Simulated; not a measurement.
**GaBN (doublet): B2PLYP, PBE-QIDH over a scan of the distance N2–Ga3, cc-pVDZ**

Aim: run GaBN (doublet) with these functionals over a scan of the distance N2–Ga3, and hold them against the top wave-function level at the same points.

Program: an electronic-structure code, Gaussian basis. Level of theory: cc-pVDZ, all electrons in the functionals, frozen cores in the correlation of double hybrids and RPA. These are calculated values, not measurements.

The runs, in order: B2PLYP, PBE-QIDH, at 1.527 Å; 1.663 Å; 1.878 Å; 2.028 Å; 2.322 Å; 2.650 Å; 2.971 Å; 3.555 Å; 4.116 Å; 5.173 Å; 6.341 Å.

30 further runs of the same task are left out: 1 for a known fault of the program, 1 for a mislabelled method, 25 that didn't finish, 3 set aside as unsound or not needed.

**1. The system**

The geometry derives from a PBE0/def2-TZVP stationary point (not a proven minimum). One bond is set to the value named and the two fragments are kept rigid. No spin-orbit coupling is included. The filled d shell of Ga may be among the frozen orbitals whatever the setting's name suggests; the logs give the count.

3 atoms, charge 0, spin multiplicity 2.

Atoms are counted from 1 here; the program's logs count them from 0.

Bond lengths: B1–N2 1.262 Å, N2–Ga3 1.878 Å. Angles: B1–N2–Ga3 180.0°.

As a file:

```xyz
3

B     0.0000    0.0000   -1.4672
N     0.0000    0.0000   -0.2052
Ga    0.0000    0.0000    1.6724
```

No dispersion term is added.

The geometry shown and the zero of energy belong to the point 1.878 Å. The yardstick, UCCSDT(Q), and other wave-function levels (R restricted, U unrestricted, valence and pair active spaces) come from earlier runs.

**2. B2PLYP, 1.527 Å**

The input, in.yaml:

```yaml
crystal:
  periodic: [false, false, false]
  atoms:
    - {symbol: B, position_ang: [0.000000, 0.000000, -1.350333]}
    - {symbol: N, position_ang: [0.000000, 0.000000, -0.088333]}
    - {symbol: Ga, position_ang: [0.000000, 0.000000, 1.438667]}
basis:
  gaussian: {orbitals: cc-pVDZ}
magnetization: {spin_polarized: true, initial_magnetization: 1}
hamiltonian: {xc: {name: B2PLYP}}
correlation: {electrons: outside_noble_gas}
```

The run is started by

```console
dft run in.yaml --threads 1 --pin off --events-out ev --progress --plain --max-ram 2393MiB
```

Output:

```text
Functional definition: B2PLYP
  name "B2PLYP"
  cite "Grimme, J. Chem. Phys. 124, 034108 (2006) doi:10.1063/1.2148954"
  cite "Becke, Phys. Rev. A 38, 3098 (1988) doi:10.1103/PhysRevA.38.3098"
  cite "Lee, Yang & Parr, Phys. Rev. B 37, 785 (1988) doi:10.1103/PhysRevB.37.785"
  parameter a = 0.53
  parameter c = 0.27
  exchange = (1 - a)*b88_x + a*exact_x
  correlation = (1 - c)*lyp_c + c*(mp2_os + mp2_ss)
598 factors; integrals over basis functions are off by at most 1.2e-3 eV
mean field evaluation 1: about -54515.9233 eV, gradient 4.0e1 eV
mean field evaluation 2: about -54516.0337 eV, gradient 4.0e1 eV
mean field evaluation 4: about -54523.1764 eV, gradient 5.6e0 eV
mean field evaluation 8: about -54523.9278 eV, gradient 7.3e-1 eV
mean field evaluation 16: about -54523.9850 eV, gradient 9.2e-2 eV
mean field evaluation 32: about -54521.0344 eV, gradient 1.3e-1 eV
mean field -54523.98509020 eV, -2003.7194943805 hartree, gradient 1.6e-6 eV, S^2 0.761964; 2 other end points of the search recorded, 0 dependent functions left out
16 core orbitals not correlated: weight in the atoms' cores, before any rotation towards them, 0.611 or more for the frozen orbitals, at most 0.351 for the correlated occupied ones
reference -54523.98521390 eV, -2003.7194989262 hartree; 6, 5 occupied and 33, 34 virtual orbitals, 598 factors
second order -8.80372702 eV of doubles, -0.00000000 eV of singles
Total energy: -54526.36222020 eV, -2003.8068522964 hartree
```

It took 4.8 s on 1 thread of Arm Neoverse V1, shared host.

From the report: ⟨S²⟩ of the determinant 0.762 (pure doublet: 0.75).

**3. B2PLYP, 1.663 Å**

The input, in.yaml:

```yaml
crystal:
  periodic: [false, false, false]
  atoms:
    - {symbol: B, position_ang: [0.000000, 0.000000, 1.395667]}
    - {symbol: N, position_ang: [0.000000, 0.000000, 0.133667]}
    - {symbol: Ga, position_ang: [0.000000, 0.000000, -1.529333]}
basis:
  gaussian: {orbitals: cc-pVDZ}
magnetization: {spin_polarized: true, initial_magnetization: 1}
hamiltonian: {xc: {name: B2PLYP}}
correlation: {electrons: outside_noble_gas}
```

The command is unchanged.

Output, shortened:

```text
Functional definition: B2PLYP
  name "B2PLYP"
  cite "Grimme, J. Chem. Phys. 124, 034108 (2006) doi:10.1063/1.2148954"
  cite "Becke, Phys. Rev. A 38, 3098 (1988) doi:10.1103/PhysRevA.38.3098"
  cite "Lee, Yang & Parr, Phys. Rev. B 37, 785 (1988) doi:10.1103/PhysRevB.37.785"
[...]
596 factors; integrals over basis functions are off by at most 1.2e-3 eV
[...]
mean field -54525.45452447 eV, -2003.7734950936 hartree, gradient 2.2e-6 eV, S^2 0.764410; 2 other end points of the search recorded, 0 dependent functions left out
16 core orbitals not correlated: weight in the atoms' cores, before any rotation towards them, 0.711 or more for the frozen orbitals, at most 0.270 for the correlated occupied ones
reference -54525.45464853 eV, -2003.7734996529 hartree; 6, 5 occupied and 33, 34 virtual orbitals, 596 factors
second order -8.86498077 eV of doubles, -0.00000000 eV of singles
Total energy: -54527.84819334 eV, -2003.8614608022 hartree
```

Wall time 4.8 s (1 thread of Arm Neoverse V1, shared host).

From the report: ⟨S²⟩ of the determinant 0.764 (pure doublet: 0.75).

**4. B2PLYP, 1.878 Å**

The input, in.yaml:

```yaml
crystal:
  periodic: [false, false, false]
  atoms:
    - {symbol: B, position_ang: [0.000000, 0.000000, -1.467200]}
    - {symbol: N, position_ang: [0.000000, 0.000000, -0.205200]}
    - {symbol: Ga, position_ang: [0.000000, 0.000000, 1.672400]}
basis:
  gaussian: {orbitals: cc-pVDZ}
magnetization: {spin_polarized: true, initial_magnetization: 1}
hamiltonian: {xc: {name: B2PLYP}}
correlation: {electrons: outside_noble_gas}
```

Same command.

Output, shortened:

```text
Functional definition: B2PLYP
  name "B2PLYP"
  cite "Grimme, J. Chem. Phys. 124, 034108 (2006) doi:10.1063/1.2148954"
  cite "Becke, Phys. Rev. A 38, 3098 (1988) doi:10.1103/PhysRevA.38.3098"
  cite "Lee, Yang & Parr, Phys. Rev. B 37, 785 (1988) doi:10.1103/PhysRevB.37.785"
[...]
593 factors; integrals over basis functions are off by at most 1.2e-3 eV
[...]
mean field -54526.10661903 eV, -2003.7974591270 hartree, gradient 3.9e-6 eV, S^2 0.768102; 2 other end points of the search recorded, 0 dependent functions left out
16 core orbitals not correlated: weight in the atoms' cores, before any rotation towards them, 0.921 or more for the frozen orbitals, at most 0.073 for the correlated occupied ones
reference -54526.10674241 eV, -2003.7974636609 hartree; 6, 5 occupied and 33, 34 virtual orbitals, 593 factors
second order -9.06115541 eV of doubles, -0.00000000 eV of singles
Total energy: -54528.55325437 eV, -2003.8873713172 hartree
```

It took 5.5 s on 1 thread of Arm Neoverse V1, shared host.

From the report: ⟨S²⟩ of the determinant 0.768 (pure doublet: 0.75).

**5. B2PLYP, 2.028 Å**

The input, in.yaml:

```yaml
crystal:
  periodic: [false, false, false]
  atoms:
    - {symbol: B, position_ang: [0.000000, 0.000000, 1.517333]}
    - {symbol: N, position_ang: [0.000000, 0.000000, 0.255333]}
    - {symbol: Ga, position_ang: [0.000000, 0.000000, -1.772667]}
basis:
  gaussian: {orbitals: cc-pVDZ}
magnetization: {spin_polarized: true, initial_magnetization: 1}
hamiltonian: {xc: {name: B2PLYP}}
correlation: {electrons: outside_noble_gas}
```

Launched as before.

Output, shortened:

```text
Functional definition: B2PLYP
  name "B2PLYP"
  cite "Grimme, J. Chem. Phys. 124, 034108 (2006) doi:10.1063/1.2148954"
  cite "Becke, Phys. Rev. A 38, 3098 (1988) doi:10.1103/PhysRevA.38.3098"
  cite "Lee, Yang & Parr, Phys. Rev. B 37, 785 (1988) doi:10.1103/PhysRevB.37.785"
[...]
593 factors; integrals over basis functions are off by at most 1.2e-3 eV
[...]
mean field -54525.99128240 eV, -2003.7932205839 hartree, gradient 5.2e-6 eV, S^2 0.770513; 0 other end points of the search recorded, 0 dependent functions left out
16 core orbitals not correlated: weight in the atoms' cores, before any rotation towards them, 0.977 or more for the frozen orbitals, at most 0.020 for the correlated occupied ones
reference -54525.99140522 eV, -2003.7932250972 hartree; 6, 5 occupied and 33, 34 virtual orbitals, 593 factors
second order -9.20011837 eV of doubles, -0.00000000 eV of singles
Total energy: -54528.47543718 eV, -2003.8845115881 hartree
```

It took 4.7 s on 1 thread of Arm Neoverse V1, shared host.

From the report: ⟨S²⟩ of the determinant 0.771 (pure doublet: 0.75).

From 1.878 Å: +1.8 kcal/mol.

**6. B2PLYP, 2.322 Å**

The input, in.yaml:

```yaml
crystal:
  periodic: [false, false, false]
  atoms:
    - {symbol: B, position_ang: [0.000000, 0.000000, -1.615333]}
    - {symbol: N, position_ang: [0.000000, 0.000000, -0.353333]}
    - {symbol: Ga, position_ang: [0.000000, 0.000000, 1.968667]}
basis:
  gaussian: {orbitals: cc-pVDZ}
magnetization: {spin_polarized: true, initial_magnetization: 1}
hamiltonian: {xc: {name: B2PLYP}}
correlation: {electrons: outside_noble_gas}
```

The command is unchanged.

Output, shortened:

```text
Functional definition: B2PLYP
  name "B2PLYP"
  cite "Grimme, J. Chem. Phys. 124, 034108 (2006) doi:10.1063/1.2148954"
  cite "Becke, Phys. Rev. A 38, 3098 (1988) doi:10.1103/PhysRevA.38.3098"
  cite "Lee, Yang & Parr, Phys. Rev. B 37, 785 (1988) doi:10.1103/PhysRevB.37.785"
[...]
593 factors; integrals over basis functions are off by at most 1.2e-3 eV
[...]
mean field -54525.28474837 eV, -2003.7672559373 hartree, gradient 2.5e-6 eV, S^2 0.774880; 0 other end points of the search recorded, 0 dependent functions left out
16 core orbitals not correlated: weight in the atoms' cores, before any rotation towards them, 0.998 or more for the frozen orbitals, at most 0.002 for the correlated occupied ones
reference -54525.28487108 eV, -2003.7672604468 hartree; 6, 5 occupied and 33, 34 virtual orbitals, 593 factors
second order -9.42867006 eV of doubles, -0.00000000 eV of singles
Total energy: -54527.83061200 eV, -2003.8608146998 hartree
```

Run time: 3.5 s. Hardware: 1 thread of Arm Neoverse V1, shared host.

From the report: ⟨S²⟩ of the determinant 0.775 (pure doublet: 0.75).

From 1.878 Å: +16.7 kcal/mol.

**7. B2PLYP, 2.650 Å**

The input, in.yaml:

```yaml
crystal:
  periodic: [false, false, false]
  atoms:
    - {symbol: B, position_ang: [0.000000, 0.000000, -1.724667]}
    - {symbol: N, position_ang: [0.000000, 0.000000, -0.462667]}
    - {symbol: Ga, position_ang: [0.000000, 0.000000, 2.187333]}
basis:
  gaussian: {orbitals: cc-pVDZ}
magnetization: {spin_polarized: true, initial_magnetization: 1}
hamiltonian: {xc: {name: B2PLYP}}
correlation: {electrons: outside_noble_gas}
```

The command is unchanged.

Output, shortened:

```text
Functional definition: B2PLYP
  name "B2PLYP"
  cite "Grimme, J. Chem. Phys. 124, 034108 (2006) doi:10.1063/1.2148954"
  cite "Becke, Phys. Rev. A 38, 3098 (1988) doi:10.1103/PhysRevA.38.3098"
  cite "Lee, Yang & Parr, Phys. Rev. B 37, 785 (1988) doi:10.1103/PhysRevB.37.785"
[...]
593 factors; integrals over basis functions are off by at most 1.2e-3 eV
[...]
mean field -54524.34062899 eV, -2003.7325601901 hartree, gradient 7.6e-6 eV, S^2 0.779402; 0 other end points of the search recorded, 0 dependent functions left out
16 core orbitals not correlated: weight in the atoms' cores, before any rotation towards them, 1.000 or more for the frozen orbitals, at most 0.000 for the correlated occupied ones
reference -54524.34075328 eV, -2003.7325647576 hartree; 6, 5 occupied and 33, 34 virtual orbitals, 593 factors
second order -9.61550531 eV of doubles, -0.00000000 eV of singles
Total energy: -54526.93693972 eV, -2003.8279728493 hartree
```

Run time: 3.5 s. Hardware: 1 thread of Arm Neoverse V1, shared host.

From the report: ⟨S²⟩ of the determinant 0.779 (pure doublet: 0.75).

From 1.878 Å: +37.3 kcal/mol.

**8. B2PLYP, 2.971 Å**

The input, in.yaml:

```yaml
crystal:
  periodic: [false, false, false]
  atoms:
    - {symbol: B, position_ang: [0.000000, 0.000000, -1.831667]}
    - {symbol: N, position_ang: [0.000000, 0.000000, -0.569667]}
    - {symbol: Ga, position_ang: [0.000000, 0.000000, 2.401333]}
basis:
  gaussian: {orbitals: cc-pVDZ}
magnetization: {spin_polarized: true, initial_magnetization: 1}
hamiltonian: {xc: {name: B2PLYP}}
correlation: {electrons: outside_noble_gas}
```

Launched as before.

Output, shortened:

```text
Functional definition: B2PLYP
  name "B2PLYP"
  cite "Grimme, J. Chem. Phys. 124, 034108 (2006) doi:10.1063/1.2148954"
  cite "Becke, Phys. Rev. A 38, 3098 (1988) doi:10.1103/PhysRevA.38.3098"
  cite "Lee, Yang & Parr, Phys. Rev. B 37, 785 (1988) doi:10.1103/PhysRevB.37.785"
[...]
593 factors; integrals over basis functions are off by at most 1.2e-3 eV
[...]
mean field -54523.50786940 eV, -2003.7019568395 hartree, gradient 3.2e-6 eV, S^2 0.784012; 0 other end points of the search recorded, 0 dependent functions left out
16 core orbitals not correlated: weight in the atoms' cores, before any rotation towards them, 1.000 or more for the frozen orbitals, at most 0.000 for the correlated occupied ones
reference -54523.50799615 eV, -2003.7019614973 hartree; 6, 5 occupied and 33, 34 virtual orbitals, 593 factors
second order -9.74122484 eV of doubles, -0.00000000 eV of singles
Total energy: -54526.13812685 eV, -2003.7986170181 hartree
```

Wall time 3.5 s (1 thread of Arm Neoverse V1, shared host).

From the report: ⟨S²⟩ of the determinant 0.784 (pure doublet: 0.75).

From 1.878 Å: +55.7 kcal/mol.

**9. B2PLYP, 3.555 Å**

The input, in.yaml:

```yaml
crystal:
  periodic: [false, false, false]
  atoms:
    - {symbol: B, position_ang: [0.000000, 0.000000, -2.026333]}
    - {symbol: N, position_ang: [0.000000, 0.000000, -0.764333]}
    - {symbol: Ga, position_ang: [0.000000, 0.000000, 2.790667]}
basis:
  gaussian: {orbitals: cc-pVDZ}
magnetization: {spin_polarized: true, initial_magnetization: 1}
hamiltonian: {xc: {name: B2PLYP}}
correlation: {electrons: outside_noble_gas}
```

The command is unchanged.

Output, shortened:

```text
Functional definition: B2PLYP
  name "B2PLYP"
  cite "Grimme, J. Chem. Phys. 124, 034108 (2006) doi:10.1063/1.2148954"
  cite "Becke, Phys. Rev. A 38, 3098 (1988) doi:10.1103/PhysRevA.38.3098"
  cite "Lee, Yang & Parr, Phys. Rev. B 37, 785 (1988) doi:10.1103/PhysRevB.37.785"
[...]
593 factors; integrals over basis functions are off by at most 1.2e-3 eV
[...]
mean field -54522.34063064 eV, -2003.6590616063 hartree, gradient 3.4e-6 eV, S^2 0.800871; 6 other end points of the search recorded, 0 dependent functions left out
16 core orbitals not correlated: weight in the atoms' cores, before any rotation towards them, 1.000 or more for the frozen orbitals, at most 0.000 for the correlated occupied ones
reference -54522.34076408 eV, -2003.6590665100 hartree; 6, 5 occupied and 33, 34 virtual orbitals, 593 factors
second order -9.91674994 eV of doubles, -0.00000000 eV of singles
Total energy: -54525.01828656 eV, -2003.7574636463 hartree
```

It took 7.5 s on 1 thread of Arm Neoverse V1, shared host.

From the report: ⟨S²⟩ of the determinant 0.801 (pure doublet: 0.75).

From 1.878 Å: +81.5 kcal/mol.

**10. B2PLYP, 4.116 Å**

The input, in.yaml:

```yaml
crystal:
  periodic: [false, false, false]
  atoms:
    - {symbol: B, position_ang: [0.000000, 0.000000, -2.213333]}
    - {symbol: N, position_ang: [0.000000, 0.000000, -0.951333]}
    - {symbol: Ga, position_ang: [0.000000, 0.000000, 3.164667]}
basis:
  gaussian: {orbitals: cc-pVDZ}
magnetization: {spin_polarized: true, initial_magnetization: 1}
hamiltonian: {xc: {name: B2PLYP}}
correlation: {electrons: outside_noble_gas}
```

The command is unchanged.

Output, shortened:

```text
Functional definition: B2PLYP
  name "B2PLYP"
  cite "Grimme, J. Chem. Phys. 124, 034108 (2006) doi:10.1063/1.2148954"
  cite "Becke, Phys. Rev. A 38, 3098 (1988) doi:10.1103/PhysRevA.38.3098"
  cite "Lee, Yang & Parr, Phys. Rev. B 37, 785 (1988) doi:10.1103/PhysRevB.37.785"
[...]
593 factors; integrals over basis functions are off by at most 1.2e-3 eV
[...]
mean field -54521.78823121 eV, -2003.6387613017 hartree, gradient 3.1e-6 eV, S^2 1.399913; 13 other end points of the search recorded, 0 dependent functions left out
16 core orbitals not correlated: weight in the atoms' cores, before any rotation towards them, 1.000 or more for the frozen orbitals, at most 0.000 for the correlated occupied ones
reference -54521.78837784 eV, -2003.6387666902 hartree; 6, 5 occupied and 33, 34 virtual orbitals, 593 factors
second order -8.54232455 eV of doubles, -0.00000000 eV of singles
Total energy: -54524.09480547 eV, -2003.7235263422 hartree
```

It took 26 s on 1 thread of Arm Neoverse V1, shared host.

From the report: ⟨S²⟩ of the determinant 1.400 (pure doublet: 0.75). The determinant is far from a pure spin state, so its energy mixes those of several spin states (harmless only where they are near-degenerate, as at dissociation).

From 1.878 Å: +102.8 kcal/mol.

**11. B2PLYP, 5.173 Å**

The input, in.yaml:

```yaml
crystal:
  periodic: [false, false, false]
  atoms:
    - {symbol: B, position_ang: [0.000000, 0.000000, -2.565667]}
    - {symbol: N, position_ang: [0.000000, 0.000000, -1.303667]}
    - {symbol: Ga, position_ang: [0.000000, 0.000000, 3.869333]}
basis:
  gaussian: {orbitals: cc-pVDZ}
magnetization: {spin_polarized: true, initial_magnetization: 1}
hamiltonian: {xc: {name: B2PLYP}}
correlation: {electrons: outside_noble_gas}
```

Launched as before.

Output, shortened:

```text
Functional definition: B2PLYP
  name "B2PLYP"
  cite "Grimme, J. Chem. Phys. 124, 034108 (2006) doi:10.1063/1.2148954"
  cite "Becke, Phys. Rev. A 38, 3098 (1988) doi:10.1103/PhysRevA.38.3098"
  cite "Lee, Yang & Parr, Phys. Rev. B 37, 785 (1988) doi:10.1103/PhysRevB.37.785"
[...]
593 factors; integrals over basis functions are off by at most 1.2e-3 eV
[...]
mean field -54521.55908347 eV, -2003.6303402776 hartree, gradient 8.0e-6 eV, S^2 1.645901; 11 other end points of the search recorded, 0 dependent functions left out
16 core orbitals not correlated: weight in the atoms' cores, before any rotation towards them, 1.000 or more for the frozen orbitals, at most 0.000 for the correlated occupied ones
reference -54521.55924871 eV, -2003.6303463499 hartree; 6, 5 occupied and 33, 34 virtual orbitals, 593 factors
second order -7.63543293 eV of doubles, -0.00000000 eV of singles
Total energy: -54523.62081560 eV, -2003.7061075357 hartree
```

Wall time 32 s (1 thread of Arm Neoverse V1, shared host).

From the report: ⟨S²⟩ of the determinant 1.646 (pure doublet: 0.75). The determinant is far from a pure spin state, so its energy mixes those of several spin states (harmless only where they are near-degenerate, as at dissociation).

From 1.878 Å: +113.7 kcal/mol.

**12. B2PLYP, 6.341 Å**

The input, in.yaml:

```yaml
crystal:
  periodic: [false, false, false]
  atoms:
    - {symbol: B, position_ang: [0.000000, 0.000000, -2.955000]}
    - {symbol: N, position_ang: [0.000000, 0.000000, -1.693000]}
    - {symbol: Ga, position_ang: [0.000000, 0.000000, 4.648000]}
basis:
  gaussian: {orbitals: cc-pVDZ}
magnetization: {spin_polarized: true, initial_magnetization: 1}
hamiltonian: {xc: {name: B2PLYP}}
correlation: {electrons: outside_noble_gas}
```

Same command.

Output, shortened:

```text
Functional definition: B2PLYP
  name "B2PLYP"
  cite "Grimme, J. Chem. Phys. 124, 034108 (2006) doi:10.1063/1.2148954"
  cite "Becke, Phys. Rev. A 38, 3098 (1988) doi:10.1103/PhysRevA.38.3098"
  cite "Lee, Yang & Parr, Phys. Rev. B 37, 785 (1988) doi:10.1103/PhysRevB.37.785"
[...]
593 factors; integrals over basis functions are off by at most 1.2e-3 eV
[...]
mean field -54521.51732377 eV, -2003.6288056367 hartree, gradient 1.6e-6 eV, S^2 1.746740; 13 other end points of the search recorded, 0 dependent functions left out
16 core orbitals not correlated: weight in the atoms' cores, before any rotation towards them, 1.000 or more for the frozen orbitals, at most 0.000 for the correlated occupied ones
reference -54521.51750400 eV, -2003.6288122601 hartree; 6, 5 occupied and 33, 34 virtual orbitals, 593 factors
second order -7.20502739 eV of doubles, -0.00000000 eV of singles
Total energy: -54523.46286139 eV, -2003.7003028258 hartree
```

It took 34 s on 1 thread of Arm Neoverse V1, shared host.

From the report: ⟨S²⟩ of the determinant 1.747 (pure doublet: 0.75). The determinant is far from a pure spin state, so its energy mixes those of several spin states (harmless only where they are near-degenerate, as at dissociation).

From 1.878 Å: +117.4 kcal/mol.

**13. PBE-QIDH, 1.527 Å**

The input, in.yaml:

```yaml
crystal:
  periodic: [false, false, false]
  atoms:
    - {symbol: B, position_ang: [0.000000, 0.000000, -1.350333]}
    - {symbol: N, position_ang: [0.000000, 0.000000, -0.088333]}
    - {symbol: Ga, position_ang: [0.000000, 0.000000, 1.438667]}
basis:
  gaussian: {orbitals: cc-pVDZ}
magnetization: {spin_polarized: true, initial_magnetization: 1}
hamiltonian: {xc: {name: PBE-QIDH}}
correlation: {electrons: outside_noble_gas}
```

The command is unchanged.

Output, shortened:

```text
Functional definition: PBE-QIDH
  name "PBE-QIDH"
  cite "Brémond, Sancho-García, Pérez-Jiménez & Adamo, J. Chem. Phys. 141, 031101 (2014) doi:10.1063/1.4890314"
  cite "Perdew, Burke & Ernzerhof, Phys. Rev. Lett. 77, 3865 (1996) doi:10.1103/PhysRevLett.77.3865"
[...]
598 factors; integrals over basis functions are off by at most 1.2e-3 eV
[...]
mean field -54515.70227065 eV, -2003.4151063763 hartree, gradient 4.5e-6 eV, S^2 0.769934; 2 other end points of the search recorded, 0 dependent functions left out
16 core orbitals not correlated: weight in the atoms' cores, before any rotation towards them, 0.642 or more for the frozen orbitals, at most 0.328 for the correlated occupied ones
reference -54515.70228051 eV, -2003.4151067387 hartree; 6, 5 occupied and 33, 34 virtual orbitals, 598 factors
second order -7.88113090 eV of doubles, -0.00000000 eV of singles
Total energy: -54518.32932415 eV, -2003.5116488115 hartree
```

Run time: 4.2 s. Hardware: 1 thread of Arm Neoverse V1, shared host.

From the report: ⟨S²⟩ of the determinant 0.770 (pure doublet: 0.75).

(Part 1 of 2 ends here.)
